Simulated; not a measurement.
# The zinc atom (singlet): density functionals in def2-SVP, part 2 of 2

Gaussian basis; def2-SVP, all electrons in the functionals, frozen cores in the correlation of double hybrids and RPA.

## 12. BHLYP (restricted)

Input file in.yaml:

```yaml
crystal:
  periodic: [false, false, false]
  atoms:
    - {symbol: Zn, position_ang: [0.000000, 0.000000, 0.000000]}
basis:
  gaussian: {orbitals: def2-SVP}
hamiltonian: {xc: {name: BHLYP}}
```

Command:

```bash
$ dft run in.yaml --threads 1 --pin off --events-out ev --progress --plain --max-ram 2393MiB
```

What it wrote:

```text
Functional definition: BHLYP
  name "BHLYP"
  cite "Becke, J. Chem. Phys. 98, 1372 (1993) doi:10.1063/1.464304"
  cite "Becke, Phys. Rev. A 38, 3098 (1988) doi:10.1103/PhysRevA.38.3098"
  cite "Lee, Yang & Parr, Phys. Rev. B 37, 785 (1988) doi:10.1103/PhysRevB.37.785"
  parameter a = 0.5
  exchange = (1 - a)*b88_x + a*exact_x
  correlation = lyp_c
237 factors; integrals over basis functions are off by at most 1.1e-4 eV
mean field evaluation 1: about -48411.7784 eV, gradient 5.4e0 eV
mean field evaluation 2: about -48411.7738 eV, gradient 5.8e0 eV
mean field evaluation 4: about -48411.8103 eV, gradient 2.6e-2 eV
mean field evaluation 8: about -48411.8100 eV, gradient 1.0e-4 eV
mean field -48411.80999394 eV, -1779.1012025740 hartree, gradient 5.0e-6 eV, S^2 0.000000; 0 other end points of the search recorded, 0 dependent functions left out
reference -48411.81009698 eV, -1779.1012063604 hartree; 15, 15 occupied and 16, 16 virtual orbitals, 237 factors
Total energy: -48411.81009698 eV, -1779.1012063604 hartree
```

Wall time 0.27 s (1 thread of Intel Xeon Platinum 8375C at 2.90GHz, shared host).

## 13. CAM-B3LYP (restricted)

Edit in.yaml of step 12 so:

```diff
@@ -6,2 +6,2 @@
   gaussian: {orbitals: def2-SVP}
-hamiltonian: {xc: {name: BHLYP}}
+hamiltonian: {xc: {name: CAM-B3LYP}}
```

The command is unchanged.

What it wrote (excerpt; [...] marks lines left out):

```text
Functional definition: CAM-B3LYP
  name "CAM-B3LYP"
  cite "Yanai, Tew & Handy, Chem. Phys. Lett. 393, 51 (2004) doi:10.1016/j.cplett.2004.06.011"
  cite "Iikura, Tsuneda, Yanai & Hirao, J. Chem. Phys. 115, 3540 (2001) doi:10.1063/1.1383587"
  cite "Becke, Phys. Rev. A 38, 3098 (1988) doi:10.1103/PhysRevA.38.3098"
  cite "Lee, Yang & Parr, Phys. Rev. B 37, 785 (1988) doi:10.1103/PhysRevB.37.785"
  cite "Vosko, Wilk & Nusair, Can. J. Phys. 58, 1200 (1980) doi:10.1139/p80-159"
[...]
  # Exact exchange under (alpha + beta erf(omega r))/r, Becke's under what is left of 1/r.
[...]
237 factors; integrals over basis functions are off by at most 1.1e-4 eV
47 factors; integrals over basis functions are off by at most 6.2e-4 eV
[...]
mean field -48415.61728296 eV, -1779.2411178646 hartree, gradient 2.1e-6 eV, S^2 0.000000; 0 other end points of the search recorded, 0 dependent functions left out
reference -48415.61735669 eV, -1779.2411205743 hartree; 15, 15 occupied and 16, 16 virtual orbitals, 237 factors
Total energy: -48415.61735669 eV, -1779.2411205743 hartree
```

Run time: 0.33 s. Hardware: 1 thread of Intel Xeon Platinum 8375C at 2.90GHz, shared host.

## 14. wB97X-V (restricted)

Edit in.yaml of step 13 so:

```diff
@@ -6,2 +6,2 @@
   gaussian: {orbitals: def2-SVP}
-hamiltonian: {xc: {name: CAM-B3LYP}}
+hamiltonian: {xc: {name: wB97X-V}}
```

The command is unchanged.

What it wrote (excerpt; [...] marks lines left out):

```text
Functional definition: wB97X-V
  name "wB97X-V"
  cite "Mardirossian & Head-Gordon, Phys. Chem. Chem. Phys. 16, 9904 (2014) doi:10.1039/C3CP54374A"
  cite "Becke, J. Chem. Phys. 107, 8554 (1997) doi:10.1063/1.475007"
  cite "Vydrov & Van Voorhis, J. Chem. Phys. 133, 244103 (2010) doi:10.1063/1.3521275"
[...]
      + integral(e_c_pw_opposite_spin*poly(b97_u_opposite, cos0, cos1)) + vv10(b, c)
237 factors; integrals over basis functions are off by at most 1.1e-4 eV
44 factors; integrals over basis functions are off by at most 2.8e-4 eV
[...]
mean field -48407.80380850 eV, -1778.9539779745 hartree, gradient 1.0e-5 eV, S^2 0.000000; 0 other end points of the search recorded, 0 dependent functions left out
reference -48407.80380718 eV, -1778.9539779261 hartree; 15, 15 occupied and 16, 16 virtual orbitals, 237 factors
Total energy: -48407.80380718 eV, -1778.9539779261 hartree
```

Wall time 0.82 s (1 thread of Intel Xeon Platinum 8375C at 2.90GHz, shared host).

## 15. wB97M-V (restricted)

Edit in.yaml of step 14 so:

```diff
@@ -6,2 +6,3 @@
   gaussian: {orbitals: def2-SVP}
-hamiltonian: {xc: {name: wB97X-V}}
+hamiltonian: {xc: {name: wB97M-V}}
+output: {orbitals: {seedname: orbitals}}
```

The command is unchanged.

What it wrote (excerpt; [...] marks lines left out):

```text
Functional definition: wB97M-V
  name "wB97M-V"
  cite "Mardirossian & Head-Gordon, J. Chem. Phys. 144, 214110 (2016) doi:10.1063/1.4952647"
  cite "Becke, J. Chem. Phys. 107, 8554 (1997) doi:10.1063/1.475007"
  cite "Vydrov & Van Voorhis, J. Chem. Phys. 133, 244103 (2010) doi:10.1063/1.3521275"
  # Of w^i u^j: cxij and so on, Table III.
[...]
  gx(w, u) = 1 - cx + cx01*u + cx10*w
  gss(w, u) = css00 + css04*u^4 + css10*w + css20*w^2 + css43*w^4*u^3
  gos(w, u) = cos00 + cos10*w + (cos20 + cos21*u)*w^2 + (cos60 + cos61*u)*w^6
[...]
      + integral(e_c_pw_mod_opposite_spin*gos(b97_w_opposite, b97_u_opposite)) + vv10(b, c)
237 factors; integrals over basis functions are off by at most 1.1e-4 eV
44 factors; integrals over basis functions are off by at most 2.8e-4 eV
[...]
mean field -48410.01485012 eV, -1779.0352322553 hartree, gradient 1.7e-5 eV, S^2 0.000000; 0 other end points of the search recorded, 0 dependent functions left out
reference -48410.01488308 eV, -1779.0352334664 hartree; 15, 15 occupied and 16, 16 virtual orbitals, 237 factors
Total energy: -48410.01488308 eV, -1779.0352334664 hartree
```

Run time: 0.97 s. Hardware: 1 thread of Intel Xeon Platinum 8375C at 2.90GHz, shared host.

## 16. HSE06 (restricted)

Input file in.yaml:

```yaml
crystal:
  periodic: [false, false, false]
  atoms:
    - {symbol: Zn, position_ang: [0.000000, 0.000000, 0.000000]}
basis:
  gaussian: {orbitals: def2-SVP}
hamiltonian: {xc: {name: HSE06}}
```

Same command.

What it wrote (excerpt; [...] marks lines left out):

```text
Functional definition: HSE06
  name "HSE06"
  cite "Heyd, Scuseria & Ernzerhof, J. Chem. Phys. 118, 8207 (2003) doi:10.1063/1.1564060"
  cite "Krukau, Vydrov, Izmaylov & Scuseria, J. Chem. Phys. 125, 224106 (2006) doi:10.1063/1.2404663"
  cite "Heyd & Scuseria, J. Chem. Phys. 120, 7274 (2004) doi:10.1063/1.1668634"
  cite "Ernzerhof & Perdew, J. Chem. Phys. 109, 3313 (1998) doi:10.1063/1.476928"
  cite "Perdew, Burke & Ernzerhof, Phys. Rev. Lett. 77, 3865 (1996) doi:10.1103/PhysRevLett.77.3865"
  parent pbe
[...]
  # The whole range is PBE's own exchange, as in plane waves. The composition of these papers is wPBEh.
[...]
237 factors; integrals over basis functions are off by at most 1.1e-4 eV
26 factors; integrals over basis functions are off by at most 5.2e-7 eV
[...]
mean field -48405.77900603 eV, -1778.8795678563 hartree, gradient 5.0e-5 eV, S^2 0.000000; 0 other end points of the search recorded, 0 dependent functions left out
reference -48405.77903332 eV, -1778.8795688591 hartree; 15, 15 occupied and 16, 16 virtual orbitals, 237 factors
Total energy: -48405.77903332 eV, -1778.8795688591 hartree
```

It took 0.33 s on 1 thread of Intel Xeon Platinum 8375C at 2.90GHz, shared host.

## 17. B2PLYP (restricted)

Edit in.yaml of step 16 so:

```diff
@@ -6,2 +6,3 @@
   gaussian: {orbitals: def2-SVP}
-hamiltonian: {xc: {name: HSE06}}
+hamiltonian: {xc: {name: B2PLYP}}
+correlation: {electrons: outside_noble_gas}
```

Same command.

What it wrote (excerpt; [...] marks lines left out):

```text
Functional definition: B2PLYP
  name "B2PLYP"
  cite "Grimme, J. Chem. Phys. 124, 034108 (2006) doi:10.1063/1.2148954"
  cite "Becke, Phys. Rev. A 38, 3098 (1988) doi:10.1103/PhysRevA.38.3098"
  cite "Lee, Yang & Parr, Phys. Rev. B 37, 785 (1988) doi:10.1103/PhysRevB.37.785"
[...]
237 factors; integrals over basis functions are off by at most 1.1e-4 eV
[...]
mean field -48401.11241678 eV, -1778.7080738645 hartree, gradient 6.7e-7 eV, S^2 0.000000; 0 other end points of the search recorded, 0 dependent functions left out
9 core orbitals not correlated: weight in the atoms' cores, before any rotation towards them, 1.000 or more for the frozen orbitals, at most 0.000 for the correlated occupied ones
reference -48401.11251266 eV, -1778.7080773880 hartree; 6, 6 occupied and 16, 16 virtual orbitals, 237 factors
second order -9.13009221 eV of doubles, -0.00000000 eV of singles
Total energy: -48403.57763756 eV, -1778.7986690570 hartree
```

It took 0.36 s on 1 thread of Intel Xeon Platinum 8375C at 2.90GHz, shared host.

## 18. PBE-QIDH (restricted)

Edit in.yaml of step 17 so:

```diff
@@ -6,3 +6,3 @@
   gaussian: {orbitals: def2-SVP}
-hamiltonian: {xc: {name: B2PLYP}}
+hamiltonian: {xc: {name: PBE-QIDH}}
 correlation: {electrons: outside_noble_gas}
```

Launched as before.

What it wrote (excerpt; [...] marks lines left out):

```text
Functional definition: PBE-QIDH
  name "PBE-QIDH"
  cite "Brémond, Sancho-García, Pérez-Jiménez & Adamo, J. Chem. Phys. 141, 031101 (2014) doi:10.1063/1.4890314"
  cite "Perdew, Burke & Ernzerhof, Phys. Rev. Lett. 77, 3865 (1996) doi:10.1103/PhysRevLett.77.3865"
[...]
237 factors; integrals over basis functions are off by at most 1.1e-4 eV
[...]
mean field -48394.42799415 eV, -1778.4624258634 hartree, gradient 2.9e-7 eV, S^2 0.000000; 0 other end points of the search recorded, 0 dependent functions left out
9 core orbitals not correlated: weight in the atoms' cores, before any rotation towards them, 1.000 or more for the frozen orbitals, at most 0.000 for the correlated occupied ones
reference -48394.42800229 eV, -1778.4624261627 hartree; 6, 6 occupied and 16, 16 virtual orbitals, 237 factors
second order -8.59607505 eV of doubles, -0.00000000 eV of singles
Total energy: -48397.29336064 eV, -1778.5677261398 hartree
```

Run time: 0.36 s. Hardware: 1 thread of Intel Xeon Platinum 8375C at 2.90GHz, shared host.

## 19. RPA-PBE

Input file in.yaml:

```yaml
crystal:
  periodic: [false, false, false]
  atoms:
    - {symbol: Zn, position_ang: [0.000000, 0.000000, 0.000000]}
basis:
  gaussian: {orbitals: def2-SVP}
hamiltonian: {xc: {name: PBE}}
correlation: {method: rpa, electrons: outside_noble_gas}
```

Same command.

What it wrote:

```text
Functional definition: PBE
  name "PBE"
  cite "Perdew, Burke & Ernzerhof, Phys. Rev. Lett. 77, 3865 (1996) doi:10.1103/PhysRevLett.77.3865"
  parent pbe
  parameter kappa = 0.804
  parameter beta = 0.06672455060314922
  exchange = pbe_x(kappa = kappa, mu = beta*pi^2/3)
  correlation = pbe_c(beta = beta)
237 factors; integrals over basis functions are off by at most 1.1e-4 eV
mean field evaluation 1: about -48404.7661 eV, gradient 1.8e1 eV
mean field evaluation 2: about -48404.7653 eV, gradient 1.8e1 eV
mean field evaluation 4: about -48405.0843 eV, gradient 5.1e-1 eV
mean field evaluation 8: about -48405.0844 eV, gradient 1.7e-4 eV
mean field -48405.08441655 eV, -1778.8540421634 hartree, gradient 6.3e-7 eV, S^2 0.000000; 0 other end points of the search recorded, 0 dependent functions left out
9 core orbitals not correlated: weight in the atoms' cores, before any rotation towards them, 1.000 or more for the frozen orbitals, at most 0.000 for the correlated occupied ones
reference -48369.66427135 eV, -1777.5523758360 hartree; 6, 6 occupied and 16, 16 virtual orbitals, 237 factors
Total energy: -48379.67401491 eV, -1777.9202271272 hartree
```

It took 0.36 s on 1 thread of Intel Xeon Platinum 8375C at 2.90GHz, shared host.

## 20. Side by side

| functional | energy (eV) | ⟨S²⟩ | time |
| --- | --- | --- | --- |
| SPW92 | -48333.4100 | 0.000 | 0.15 s |
| PBE | -48405.0844 | 0.000 | 0.21 s |
| BLYP | -48414.9028 | 0.000 | 0.24 s |
| revPBE | -48409.2006 | 0.000 | 0.21 s |
| r2SCAN | -48411.9130 | 0.000 | 0.54 s |
| B97M-V | -48402.9581 | 0.000 | 0.75 s |
| PBE0 | -48405.8146 | 0.000 | 0.27 s |
| B3LYP | -48414.1015 | 0.000 | 0.3 s |
| r2SCANh | -48411.5976 | 0.000 | 0.57 s |
| r2SCAN0 | -48411.1299 | 0.000 | 0.51 s |
| BHLYP | -48411.8101 | 0.000 | 0.27 s |
| CAM-B3LYP | -48415.6174 | 0.000 | 0.33 s |
| wB97X-V | -48407.8038 | 0.000 | 0.82 s |
| wB97M-V | -48410.0149 | 0.000 | 0.97 s |
| HSE06 | -48405.7790 | 0.000 | 0.33 s |
| B2PLYP | -48403.5776 | 0.000 | 0.36 s |
| PBE-QIDH | -48397.2934 | 0.000 | 0.36 s |
| RPA-PBE | -48379.6740 | 0.000 | 0.36 s |

Orbital levels of the runs that wrote orbitals: PBE HOMO -5.51, LUMO 0.79 eV; PBE0 HOMO -6.29, LUMO 1.70 eV; wB97M-V HOMO -8.36, LUMO 3.78 eV.

## 21. Outcome

The summary covers parts 1 to 2.

| quantity | value |
| --- | --- |
| spread of total energies | 82.2 eV |
| quickest, slowest | SPW92 0.15 s, wB97M-V 0.97 s |

**Reading.** Total energies of different functionals can't be ranked; only differences within one functional count. These atomic energies are the zero for atomisation energies at the same level.
